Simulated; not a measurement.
**LaCeN2: equation of state with PBE**

LaCeN2:

```
Ce La N
1.0
     1.82680    1.05470    5.99369
    -1.82680    1.05470    5.99369
     0.00000   -2.10940    5.99369
Ce La N
1 1 2
Direct
  0.00000 0.00000 0.00000
  0.50000 0.50000 0.50000
  0.25591 0.25591 0.25591
  0.74409 0.74409 0.74409
```

The cell comes from a database or a generator and needn't be the stable form of this composition.

```json
{
 "Program": "unnamed code",
 "Task": "equation of state",
 "Functional": "PBE",
 "Potentials or basis": "built-in PAW",
 "Cutoff": "420 eV",
 "Density cutoff": "1680 eV",
 "k mesh": "9 × 9 × 9",
 "Occupations": "fermi-dirac, width 0.05 eV",
 "Spin": "collinear spin, ferromagnetic start",
 "Starting moments": "[1.0, 0.0, 0.0, 0.0] μB"
}
```

| Quantity | Value |
| --- | --- |
| Equilibrium volume | 17.24 Å³/atom |
| Bulk modulus at fixed shape and positions | 132 GPa |
| Pressure derivative of the bulk modulus | 5.0 |

Energy against volume, from the lowest point:
| volume (Å³/atom) | energy (meV/atom) |
| --- | --- |
| 16.283 | 24.53 |
| 16.629 | 9.47 |
| 16.976 | 1.58 |
| 17.322 | 0.00 |
| 17.669 | 3.98 |
| 18.015 | 12.94 |
| 18.362 | 26.35 |

All runs of the series together: 2.2 min on 2 threads of AMD EPYC 7B13 (Zen 3) (shared host).

Caveat: the cell was scaled at fixed shape and fractional positions, which overstates the stiffness of a crystal with free parameters, most of all of layers and chains; without U or exact exchange the f levels are misplaced, which can shift volumes. The state reached can hang on the start; a lower one may exist.
